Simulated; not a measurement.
# Zr3O: rattled cells, part 2 of 4

The task, for Zr3O: relax the cell and see what random moves of the atoms cost.

DFT PBEsol, scalar-relativistic, plane waves, PAW. The steps go on from the part before.

**3. The relaxation**

The COD entry's cell or inner coordinates are ideal or old and differ from later refinements, so a difference from it is no clean test against experiment.

input.yaml reads:

```yaml
crystal:
  lattice:
    - [5.6172009101, 0.0, 0.0]
    - [-2.8086004551, 4.8646386863, 0.0]
    - [0.0, 0.0, 5.185]
  atoms:
    - { symbol: Zr, position: [0.3333, 0.0, 0.0] }
    - { symbol: Zr, position: [0.3333, 0.3333, 0.5] }
    - { symbol: Zr, position: [0.0, 0.3333, 0.0] }
    - { symbol: Zr, position: [0.6667, 0.0, 0.5] }
    - { symbol: Zr, position: [0.6667, 0.6667, 0.0] }
    - { symbol: Zr, position: [0.0, 0.6667, 0.5] }
    - { symbol: O, position: [0.3333333333, 0.6666666667, 0.25] }
    - { symbol: O, position: [0.6666666667, 0.3333333333, 0.75] }
basis:
  ecutwfc: 420
kpoints:
  mp_grid: { grid: [6, 6, 8] }
hamiltonian:
  xc: pbesol
scf:
  occupations: { method: gaussian, width: 0.1 }
output:
  forces: true
  stress: true
  eigenvalues: true
  write_density: true
  write_potential: true
  elf: true
  volumetric_format: npy
relax:
  adjacent_minimum: "off"
  f_tol: 0.005
  max_steps: 80
  cell: { stress_tol: 0.05 }
```

Run with:

```bash
$ dft run input.yaml --threads 2 --pin off --max-ram 5120MiB --backend cpu --events-out ev --progress --plain --runs-dir out
```

The program printed:

```text
Warning: RAYON_NUM_THREADS=2 ignored (pool sized by the plan → 2); use --threads N
Engine: dft, aarch64-unknown-linux-gnu
Pseudopotentials: kind: paw
Pseudopotential: Zr, paw, valence charge 12, recommended cutoff 420 eV (normal), Zr.paw
Pseudopotential: O, paw, valence charge 6, recommended cutoff 420 eV (normal), O.paw
Functional definition: PBEsol
  exchange = pbesol_x
  correlation = pbesol_c
Crystal: 8 atoms, lattice volume = 141.684 Å³
Basis set: ecut = 420 eV, 2777 PW (Γ), exchange–correlation on 80×80×72 points (8 copies of the dense FFT grid, shifted against one another)
Bands: 51, of which v1, the nominal top of the filled ones, is band 42 counted from 1 (41 counted from 0)
Symmetry: 12 space group operations
Space group: P6322 (ITA 182), of the structure as read, at distance tolerance 5.2e-5 Å
k-points: 35 of 288 (time reversal used)
Non-local potential: Zr, projectors of the file, l = 0: 3, l = 1: 2, l = 2: 2, l = 3: 2
Non-local potential: O, projectors of the file, l = 0: 2, l = 1: 2, l = 2: 1
PAW form: soft (Blöchl's): semilocal exchange-correlation on the pseudo side does not see the compensation charge
PAW frozen core: Zr, regenerated for the run's functional, and the local potential with it (the file was generated under x = pbe(κ = 0.804, μ = 0.2195149727645171), c = pbe(β = 0.06672455060314922))
PAW frozen core: O, regenerated for the run's functional, and the local potential with it (the file was generated under x = pbe(κ = 0.804, μ = 0.2195149727645171), c = pbe(β = 0.06672455060314922))
PAW one-centre angular grid: Zr, 590 points (default); XC on 64 Gauss nodes
PAW one-centre angular grid: O, 110 points (default); XC on 64 Gauss nodes
Initial density: superposition of atomic densities (neutral atoms: chi_scale 0, normalization atom), corrected by the library's trained network
Initial wavefunctions: pseudopotential atomic-orbital guess
Functional: x = pbesol(κ = 0.804, μ = 0.12345679012345678), c = pbesol(β = 0.046)
SCF iter   1: F=—  HF=-25900.111728 eV  |F-HF|=—  |Δ(HF+E_count)|=         —  Δρ=7.07e-3  dr2=7.19e-2  ethr=1.77e-3  ⟨swp⟩=5.9  Hψ=6952  notcnv=0
preconditioner: auto → Kerker (q_TF=auto, 2.501 Å⁻¹)  [metal: Δε(μ)=0.028 eV  Ē_g=4.879 eV  σ=0.100 eV  W_gap=0.16  n_scr=28 (ndim 8)  ℏωp=17.6 eV  f_vac=0.000  D(μ)=4.96/eV (n_scr^D=28)]
SCF iter   2: F=—  HF=-25900.100039 eV  |F-HF|=—  |Δ(HF+E_count)|=   1.17e-2  Δρ=3.69e-3  dr2=2.99e-2  ethr=8.56e-5  ⟨swp⟩=1.8  Hψ=2158  notcnv=0
SCF iter   3: F=—  HF=-25900.094329 eV  |F-HF|=—  |Δ(HF+E_count)|=   5.71e-3  Δρ=2.14e-3  dr2=6.23e-3  ethr=3.56e-5  ⟨swp⟩=2.0  Hψ=2263  notcnv=0
SCF iter   4: F=—  HF=-25900.092803 eV  |F-HF|=—  |Δ(HF+E_count)|=   1.53e-3  Δρ=4.30e-4  dr2=4.08e-4  ethr=7.41e-6  ⟨swp⟩=2.0  Hψ=2328  notcnv=0
SCF iter   5: F=—  HF=-25900.092700 eV  |F-HF|=—  |Δ(HF+E_count)|=   1.04e-4  Δρ=7.76e-5  dr2=8.08e-6  ethr=4.86e-7  ⟨swp⟩=2.8  Hψ=3072  notcnv=0
SCF iter   6: F=—  HF=-25900.092653 eV  |F-HF|=—  |Δ(HF+E_count)|=   4.62e-5  Δρ=2.55e-5  dr2=1.09e-6  ethr=9.62e-9  ⟨swp⟩=2.0  Hψ=2234  notcnv=0
SCF iter   7: F=-25900.092653 eV  HF=-25900.092653 eV  |F-HF|=6.35e-9  |Δ(HF+E_count)|=   1.90e-7  Δρ=4.62e-6  dr2=2.86e-8  ethr=1.19e-10  ⟨swp⟩=11.8  Hψ=12182  notcnv=0
SCF 1 converged in 7 iterations: F = -25900.092653 eV  dr2 = 2.86e-8
relax step   1: F+E_penalty+E_count = -25900.09265327 eV  Δ(F+E_penalty+E_count) = +0.000e0 eV  max|allowed force component| = 5.756e-1 eV/Å  Δτ_max = 0.0000 Å  P = -3.249 GPa  Ω = 141.684 Å³  (7 SCF iters, dr2 threshold 1.00e-7 eV, accepted)
Crystal: 8 atoms, lattice volume = 144.735 Å³
Basis set: ecut = 420 eV, 2837 PW (Γ), exchange–correlation on 80×80×72 points (8 copies of the dense FFT grid, shifted against one another)
Initial density: handed on by an earlier stage of this run
Initial wavefunctions: those handed on with the density
iter 1 solved again at ethr=2.09e-3 eV; its pass at ethr=3.10e-3 eV (dr2=1.76e0 eV) is discarded
SCF iter   1: F=—  HF=-25900.015691 eV  |F-HF|=—  |Δ(HF+E_count)|=         —  Δρ=1.97e-2  dr2=1.76e0  ethr=2.09e-3  ⟨swp⟩=1.0  Hψ=9458  notcnv=0
preconditioner: auto → Kerker (q_TF=auto, 2.492 Å⁻¹)  [metal: Δε(μ)=0.014 eV  Ē_g=5.173 eV  σ=0.100 eV  W_gap=0.08  n_scr=28 (ndim 8)  ℏωp=17.5 eV  f_vac=0.000  D(μ)=6.16/eV (n_scr^D=58)]
SCF iter   2: F=—  HF=-25899.755967 eV  |F-HF|=—  |Δ(HF+E_count)|=   2.60e-1  Δρ=1.12e-2  dr2=7.14e-1  ethr=2.09e-3  ⟨swp⟩=1.8  Hψ=1860  notcnv=0
SCF iter   3: F=—  HF=-25899.581982 eV  |F-HF|=—  |Δ(HF+E_count)|=   1.74e-1  Δρ=7.43e-3  dr2=1.07e-1  ethr=8.50e-4  ⟨swp⟩=2.0  Hψ=2634  notcnv=0  defer=82
SCF iter   4: F=—  HF=-25899.557521 eV  |F-HF|=—  |Δ(HF+E_count)|=   2.45e-2  Δρ=1.68e-3  dr2=3.34e-3  ethr=1.27e-4  ⟨swp⟩=2.0  Hψ=2393  notcnv=0  defer=82
SCF iter   5: F=—  HF=-25899.556745 eV  |F-HF|=—  |Δ(HF+E_count)|=   7.76e-4  Δρ=2.44e-4  dr2=1.31e-4  ethr=3.97e-6  ⟨swp⟩=2.0  Hψ=2114  notcnv=0  defer=82
SCF iter   6: F=—  HF=-25899.556684 eV  |F-HF|=—  |Δ(HF+E_count)|=   6.16e-5  Δρ=5.67e-5  dr2=4.32e-6  ethr=1.56e-7  ⟨swp⟩=2.0  Hψ=2144  notcnv=0  defer=82
SCF iter   7: F=-25899.556684 eV  HF=-25899.556684 eV  |F-HF|=3.86e-9  |Δ(HF+E_count)|=   1.06e-7  Δρ=9.17e-6  dr2=9.71e-8  ethr=9.52e-10  ⟨swp⟩=15.5  Hψ=13260  notcnv=0
SCF 2 converged in 7 iterations: F = -25899.556684 eV  dr2 = 9.71e-8
relax step   2: F+E_penalty+E_count = -25899.55668372 eV  Δ(F+E_penalty+E_count) = +5.360e-1 eV  max|allowed force component| = 1.190e0 eV/Å  Δτ_max = 0.1744 Å  P = -0.625 GPa  Ω = 144.735 Å³  energy of the carried Pulay correction = -3.448e-3 eV  (7 SCF iters, dr2 threshold 8.00e-7 eV, rejected (line search))
Crystal: 8 atoms, lattice volume = 138.591 Å³
iter 1 solved again at ethr=1.13e-3 eV; its pass at ethr=3.10e-3 eV (dr2=9.47e-1 eV) is discarded
SCF iter   1: F=—  HF=-25900.429932 eV  |F-HF|=—  |Δ(HF+E_count)|=         —  Δρ=1.53e-2  dr2=9.53e-1  ethr=1.13e-3  ⟨swp⟩=1.1  Hψ=9562  notcnv=0
preconditioner: auto → Kerker (q_TF=auto, 2.510 Å⁻¹)  [metal: Δε(μ)=0.007 eV  Ē_g=4.935 eV  σ=0.100 eV  W_gap=0.04  n_scr=28 (ndim 8)  ℏωp=17.8 eV  f_vac=0.000  D(μ)=5.74/eV (n_scr^D=46)]
SCF iter   2: F=—  HF=-25900.283572 eV  |F-HF|=—  |Δ(HF+E_count)|=   1.46e-1  Δρ=8.66e-3  dr2=3.74e-1  ethr=1.13e-3  ⟨swp⟩=2.0  Hψ=2106  notcnv=0
SCF iter   3: F=—  HF=-25900.192648 eV  |F-HF|=—  |Δ(HF+E_count)|=   9.09e-2  Δρ=6.44e-3  dr2=8.33e-2  ethr=4.45e-4  ⟨swp⟩=2.0  Hψ=2836  notcnv=0  defer=76
SCF iter   4: F=—  HF=-25900.173126 eV  |F-HF|=—  |Δ(HF+E_count)|=   1.95e-2  Δρ=1.29e-3  dr2=1.85e-3  ethr=9.91e-5  ⟨swp⟩=2.0  Hψ=2365  notcnv=0  defer=76
SCF iter   5: F=—  HF=-25900.172630 eV  |F-HF|=—  |Δ(HF+E_count)|=   4.96e-4  Δρ=1.73e-4  dr2=4.31e-5  ethr=2.21e-6  ⟨swp⟩=2.0  Hψ=2065  notcnv=0  defer=76
SCF iter   6: F=—  HF=-25900.172576 eV  |F-HF|=—  |Δ(HF+E_count)|=   5.42e-5  Δρ=3.91e-5  dr2=2.09e-6  ethr=5.13e-8  ⟨swp⟩=2.0  Hψ=2094  notcnv=0  defer=76
SCF iter   7: F=—  HF=-25900.172574 eV  |F-HF|=—  |Δ(HF+E_count)|=   1.20e-6  Δρ=7.12e-6  dr2=5.41e-8  ethr=2.49e-9  ⟨swp⟩=2.7  Hψ=2625  notcnv=0  defer=77
SCF iter   8: F=—  HF=-25900.172574 eV  |F-HF|=—  |Δ(HF+E_count)|=   1.51e-9  Δρ=1.19e-6  dr2=1.36e-9  ethr=6.44e-11  ⟨swp⟩=2.1  Hψ=2680  notcnv=0  defer=77
SCF iter   9: F=-25900.172574 eV  HF=-25900.172574 eV  |F-HF|=0.00e0  |Δ(HF+E_count)|=  7.64e-11  Δρ=2.35e-7  dr2=6.52e-11  ethr=1.00e-12  ⟨swp⟩=12.2  Hψ=9748  notcnv=0
SCF 3 converged in 9 iterations: F = -25900.172574 eV  dr2 = 6.52e-11
relax step   3: F+E_penalty+E_count = -25900.17257432 eV  Δ(F+E_penalty+E_count) = -7.992e-2 eV  max|allowed force component| = 1.873e-1 eV/Å  Δτ_max = 0.0458 Å  P = +1.028 GPa  Ω = 138.591 Å³  energy of the carried Pulay correction = +3.570e-3 eV  (9 SCF iters, accepted)
[... 9 lines left out ...]
relax step   4: F+E_penalty+E_count = -25900.18054687 eV  Δ(F+E_penalty+E_count) = -7.973e-3 eV  max|allowed force component| = 1.414e-3 eV/Å  Δτ_max = 0.0110 Å  P = -0.080 GPa  Ω = 139.321 Å³  energy of the carried Pulay correction = +2.720e-3 eV  (5 SCF iters, dr2 threshold 8.00e-7 eV, accepted)
[... 10 lines left out ...]
relax step   5: F+E_penalty+E_count = -25900.18070413 eV  Δ(F+E_penalty+E_count) = -1.573e-4 eV  max|allowed force component| = 3.071e-3 eV/Å  Δτ_max = 0.0005 Å  P = +0.040 GPa  Ω = 139.198 Å³  energy of the carried Pulay correction = +2.863e-3 eV  (5 SCF iters, dr2 threshold 2.52e-8 eV, accepted)
Initial wavefunctions: pseudopotential atomic-orbital guess (no wavefunctions were taken with the density)
iter 1 solved again at ethr=2.97e-7 eV; its pass at ethr=3.10e-3 eV (dr2=2.50e-4 eV) is discarded
SCF iter   1: F=—  HF=-25900.178113 eV  |F-HF|=—  |Δ(HF+E_count)|=         —  Δρ=7.75e-5  dr2=1.26e-6  ethr=2.97e-7  ⟨swp⟩=3.0  Hψ=11173  notcnv=0
preconditioner: auto → Kerker (q_TF=auto, 2.508 Å⁻¹)  [metal: Δε(μ)=0.015 eV  Ē_g=4.997 eV  σ=0.100 eV  W_gap=0.09  n_scr=28 (ndim 8)  ℏωp=17.8 eV  f_vac=0.000  D(μ)=6.12/eV (n_scr^D=58)]
SCF iter   2: F=—  HF=-25900.178066 eV  |F-HF|=—  |Δ(HF+E_count)|=   4.69e-5  Δρ=3.76e-5  dr2=3.74e-7  ethr=1.49e-9  ⟨swp⟩=2.0  Hψ=3035  notcnv=0
SCF iter   3: F=—  HF=-25900.178066 eV  |F-HF|=—  |Δ(HF+E_count)|=   1.97e-7  Δρ=1.62e-5  dr2=5.13e-8  ethr=4.45e-10  ⟨swp⟩=2.0  Hψ=1995  notcnv=0
SCF iter   4: F=—  HF=-25900.178066 eV  |F-HF|=—  |Δ(HF+E_count)|=   4.60e-8  Δρ=3.69e-7  dr2=2.42e-10  ethr=6.11e-11  ⟨swp⟩=2.0  Hψ=2065  notcnv=0
SCF iter   5: F=-25900.178066 eV  HF=-25900.178066 eV  |F-HF|=7.28e-12  |Δ(HF+E_count)|=  1.46e-11  Δρ=7.34e-8  dr2=1.56e-11  ethr=1.00e-12  ⟨swp⟩=7.6  Hψ=8243  notcnv=0
SCF 6 converged in 5 iterations: F = -25900.178066 eV  dr2 = 1.56e-11
relax step   6: F+E_penalty+E_count = -25900.17806595 eV  Δ(F+E_penalty+E_count) = +2.638e-3 eV  max|allowed force component| = 3.157e-3 eV/Å  Δτ_max = 0.0000 Å  P = +0.005 GPa  Ω = 139.198 Å³  stress off target by 5.10e-3 GPa  SCF on the basis re-selected at this cell (its energy is not comparable with the rows above)  (5 SCF iters)
basis re-selected at this cell: Δ(F+E_penalty+E_count) = +2.638e-3 eV, ΔP = -0.035 GPa vs the last step (what re-selecting the basis moved, of the pressure what is left beyond the Pulay correction that the steps carried, after the strain that the cell walked since its last selection, with what the two solves' SCF thresholds leave and, on support functions, any second-order correction that the steps lacked; it is no measure of the basis error at this ecutwfc). This SCF's stress stands 5.10e-3 GPa from its target on what of the cell is left free (relax.cell.stress_tol is 5.00e-2 GPa) and its largest allowed force component is 3.16e-3 eV/Å (relax.f_tol is 5.00e-3 eV/Å): within both
SCF converged after 5 iterations
Free energy (F): -25900.178066 eV
Harris-Foulkes:  -25900.178066 eV  (|F-HF|=7.28e-12)
Internal energy: -25900.147485 eV  (E = F + TS)
E sigma→0 (E₀):  -25900.162775 eV
Entropy (-TS):   -0.030581 eV (-3.823 meV/atom)
Fermi energy:    15.098994 eV
--- Per-component energies (eV) ---
  E_band       = -466.790379
  E_kinetic    = 2358.436780
  E_local      = -4276.535257  (includes V_loc(G=0)·N_el)
  E_nonlocal   = 584.750626
  E_hartree    = 1381.269786
  E_xc         = -1113.121873
  E_vxc        = -1335.381390  (∫ρ·V_xc dr)
  E_paw        = -17705.116020  (= ΣΔE_a)
  E_vpaw       = -560.605613  (= ΣTr[D̂ρ^β])
  E_aug_tail   = 0.005005  (compensation charges beyond the density's cutoff)
  E_ewald      = -7130.901430
  E_core_change = 1.064898  (= ΣΔE_core)
  E_smearing   = -0.030581  (= −TS)
  E_closure    = 0.000000  (closes the sum)
  Σ components = -25900.178066   (vs F -25900.178066, Δ=0.00e0)
--- Forces (eV/Å), atoms counted from 1 ---
  atom   1  Zr     0.00315659     0.00000000     0.00000000
  atom   2  Zr     0.00157830     0.00273369     0.00000000
  atom   3  Zr    -0.00157830     0.00273369    -0.00000000
  atom   4  Zr    -0.00315659    -0.00000000     0.00000000
  atom   5  Zr    -0.00157830    -0.00273369    -0.00000000
  atom   6  Zr     0.00157830    -0.00273369    -0.00000000
  atom   7  O      0.00000000     0.00000000     0.00000000
  atom   8  O      0.00000000    -0.00000000    -0.00000000
  max |Σ_I F_I| component: 4.97e-17 eV/Å
--- Stress (GPa, compression-positive) ---
        0.005100      -0.000000      -0.000000
        0.000000       0.005100      -0.000000
        0.000000      -0.000000       0.004076
  P = ⅓ Tr σ = 0.0048 GPa (0.048 kbar)
--- Band table (eV; the first three rows and the last of 35) ---
  k-point 0: bands = ["-33.6041", "-33.4355", "-33.4195", "-33.4195", "-33.4049", "-33.4049", "-12.7991", "-11.9651", "-11.9314", "-11.8046", "-11.8046", "-11.7905", "-11.7905", "-11.7307", "-11.5831", "-11.5831", "-11.5171", "-11.5171", "-11.4884", "-11.2599", "-11.2599", "-11.1337", "-11.1337", "-11.1294", "-5.5262", "-4.4676", "7.7482", "8.2329", "8.2329", "8.4163", "8.4163", "8.7922", "10.4531", "13.3655", "13.6158", "13.6693", "13.7442", "13.7442", "14.1339", "14.1339", "15.2943", "15.7947", "15.7947", "15.8639", "15.9749", "15.9749", "16.4534", "16.4534", "17.0425", "17.0425", "17.7651"]
  k-point 1: bands = ["-33.5978", "-33.4420", "-33.4198", "-33.4181", "-33.4064", "-33.4046", "-12.7605", "-11.9415", "-11.9339", "-11.9292", "-11.9018", "-11.7498", "-11.7446", "-11.7284", "-11.6413", "-11.5499", "-11.5031", "-11.4667", "-11.4244", "-11.2533", "-11.2527", "-11.1740", "-11.1408", "-11.1350", "-5.4764", "-4.5005", "7.7750", "7.9570", "8.0996", "8.5036", "8.7054", "8.7152", "10.6299", "13.3510", "13.6571", "13.6962", "13.7228", "13.9359", "14.0063", "14.3173", "15.2263", "15.5878", "15.6755", "15.6967", "15.7768", "16.0864", "16.4800", "16.6333", "17.2019", "17.2399", "17.7210"]
  k-point 2: bands = ["-33.5798", "-33.4606", "-33.4189", "-33.4157", "-33.4086", "-33.4054", "-12.6503", "-12.0320", "-12.0079", "-11.9766", "-11.8728", "-11.8055", "-11.7999", "-11.7707", "-11.5440", "-11.5408", "-11.4897", "-11.3623", "-11.3416", "-11.2928", "-11.2329", "-11.2329", "-11.1551", "-11.1440", "-5.3399", "-4.5967", "7.7213", "7.8156", "7.8535", "8.5391", "8.7337", "8.9125", "11.0960", "13.2921", "13.6639", "13.8609", "13.8659", "13.9199", "14.2171", "14.5530", "15.0564", "15.3058", "15.4510", "15.4994", "15.5511", "15.7775", "16.4934", "17.0668", "17.3095", "17.4027", "17.7002"]
  k-point 34: bands = ["-33.4565", "-33.4565", "-33.4505", "-33.4505", "-33.4387", "-33.4387", "-12.4602", "-12.4602", "-11.9415", "-11.9415", "-11.8973", "-11.8973", "-11.6009", "-11.6009", "-11.4764", "-11.4764", "-11.3508", "-11.3508", "-11.3122", "-11.3122", "-11.2995", "-11.2995", "-11.2858", "-11.2858", "-4.9732", "-4.9732", "8.1410", "8.1410", "8.2057", "8.2057", "8.4352", "8.4352", "12.6854", "12.6854", "13.0649", "13.0649", "14.0655", "14.0655", "14.1234", "14.1234", "14.4920", "14.4920", "15.3545", "15.3545", "16.3617", "16.3617", "17.1094", "17.1094", "17.3122", "17.3122", "18.3067"]
--- Relaxed structure (5 steps of the walk, 4 accepted, 1 SCFs on fresh bases) ---
  F+E_penalty+E_count = -25900.17806595 eV   max|allowed force component| = 3.157e-3 eV/Å   (the final SCF, on the basis selected at the relaxed cell)
  cell:  # Å, volume = 139.1984 Å³
    - [5.583392006198889, 2.869392131426764e-11, 6.91723854158824e-34]
    - [-2.791696003124294, 4.835359316640853, -2.5600436256677627e-34]
    - [6.385009618161787e-34, 9.577514427242681e-35, 5.155933030807707]
  atoms:
    - { symbol: Zr, position: [0.3393912781363573, -1.0686923857505317e-18, -4.372189081399824e-35] }
    - { symbol: Zr, position: [0.3393912781363573, 0.3393912781363573, 0.49999999999999994] }
    - { symbol: Zr, position: [2.7755575615628914e-17, 0.33939127813635733, -3.482274489610483e-36] }
    - { symbol: Zr, position: [0.6606087218636426, 7.968838139926945e-20, 0.49999999999999994] }
    - { symbol: Zr, position: [0.6606087218636425, 0.6606087218636426, -3.869193877345032e-37] }
    - { symbol: Zr, position: [5.551115123125783e-17, 0.6606087218636427, 0.49999999999999994] }
    - { symbol: O, position: [0.3333333333333333, 0.6666666666666666, 0.24999999999999997] }
    - { symbol: O, position: [0.6666666666666666, 0.33333333333333337, 0.75] }
```

It took 81 s on 2 threads of Arm Neoverse V2, shared host; peak memory 0.51 GiB.

Step by step:

```csv
step,E - E(step 1) (eV/cell),largest force component (eV/Å),pressure (GPa),volume (Å³)
1,0.0000,0.5756,-3.25,141.68
2,0.5360,1.1899,-0.62,144.74
3,-0.0799,0.1873,1.03,138.59
4,-0.0879,0.0014,-0.08,139.32
5,-0.0881,0.0031,0.04,139.20
6,-0.0854,0.0032,0.00,139.20
```

Step 1 is the start. Step 6 repeats the geometry before it on a plane-wave basis chosen anew for that cell, so its energy need not be comparable with the rows above. Step 2 was tried and not accepted.

|  | before | after | change |
| --- | --- | --- | --- |
| a (Å) | 5.617 | 5.583 | -0.6 % |
| b (Å) | 5.617 | 5.583 | -0.6 % |
| c (Å) | 5.185 | 5.156 | -0.6 % |
| volume (Å³/atom) | 17.71 | 17.40 | -1.8 % |
| shortest distance (Å) | 2.277 | 2.250 | -1.2 % |
| space group (0.01 Å) | P6_322 | P6_322 | same |

The run keeps the 12 symmetry operations of the start, so it could not have lowered the symmetry.

Density in a lattice plane of the grid's cell (edges 5.58 and 5.16 Å, at 0.333 of the third edge), which holds Zr and O.

Values in e/Å³, 12 rows by 12 columns:
```
3.96 2.58 0.54 0.21 0.19 0.18 0.21 0.42 0.63 0.43 0.65 2.82
1.23 0.67 0.24 0.19 0.18 0.18 0.35 1.73 3.75 1.68 0.46 0.72
0.25 0.22 0.18 0.22 0.25 0.22 0.48 3.37 7.07 3.27 0.51 0.22
0.18 0.19 0.24 0.66 1.20 0.71 0.44 1.75 3.75 1.66 0.36 0.18
0.19 0.21 0.54 2.61 3.92 2.79 0.59 0.44 0.63 0.41 0.21 0.18
0.20 0.22 0.84 3.81 3.11 3.81 0.88 0.20 0.18 0.17 0.18 0.20
0.19 0.19 0.51 2.62 3.92 2.76 0.55 0.16 0.14 0.15 0.17 0.19
0.18 0.17 0.21 0.63 1.20 0.72 0.24 0.15 0.14 0.15 0.17 0.19
0.25 0.19 0.15 0.19 0.25 0.22 0.17 0.15 0.14 0.15 0.17 0.22
1.23 0.64 0.21 0.16 0.18 0.18 0.17 0.15 0.14 0.15 0.25 0.73
3.96 2.59 0.51 0.19 0.19 0.19 0.17 0.15 0.14 0.16 0.61 2.79
2.94 3.66 0.84 0.22 0.20 0.20 0.18 0.17 0.18 0.19 0.98 3.84
```
Columns run along the first of these edges and rows up along the second, over one cell in 12 and 12 even steps from the bottom left corner. Atoms in the plane (fractional): Zr at (0.34, 0.50), Zr at (0.00, 1.00), O at (0.67, 0.75).

ELF in the same plane.

Ten even steps from ' ' (0.04) to '@' (0.80):
```
++##@@%%==::==##%%##==::....--==++==::..==%%@@##
@@@@%%++::::++%%%%**==::::==##@@@@@@##--..++@@@@
##**==::..--++##**++--::==%%@@@@@@@@@@##::..==**
::::::::::--====--::..::**@@@@##++##@@@@++....::
--====--::::::::::::....++@@@@##++##@@@@**::..::
**##++--..::==**##**==..::##@@@@@@@@@@%%==::--++
%%%%++::::++%%@@@@@@@@++..::##@@@@@@##==::::==**
%%##==::==%%@@##++##@@%%==..::==++==--....::==##
%%##==::++@@@@==  --%%@@**..  ............--++##
%%##==::==%%@@##++##@@@@++....::::::::::::==**##
%%##==....++@@@@@@@@@@**::..::--====----==++##%%
**++--..  ..==**##**==::..::==++****++++++****##
----::....  ..::::::::::--==**######****++======
::::..  ....::----======++****######**==--::::::
##**==..  ..--++**##****++++++****++==::..::==**
@@@@%%++....==##%%%%##++==----====--::..::**@@@@
++##@@%%==::==##%%##**==::::::::::::....++%%@@**
  ==%%@@++::==##%%##++--............  ..++@@%%--
```
Columns run along the first of these edges and rows up along the second, over one cell in 24 and 18 even steps from the bottom left corner. Atoms in the plane (fractional): Zr at (0.34, 0.50), Zr at (0.00, 1.00), O at (0.67, 0.75).

Both are smooth fields of the valence electrons: close to the nuclei they are not physical.

Maxima of ELF outside the ion cores: 0.82 in the shell around O, 0.6 Å from O; 0.71 between the atoms, 1.8 Å from Zr.

(Part 2 of 4 ends here.)
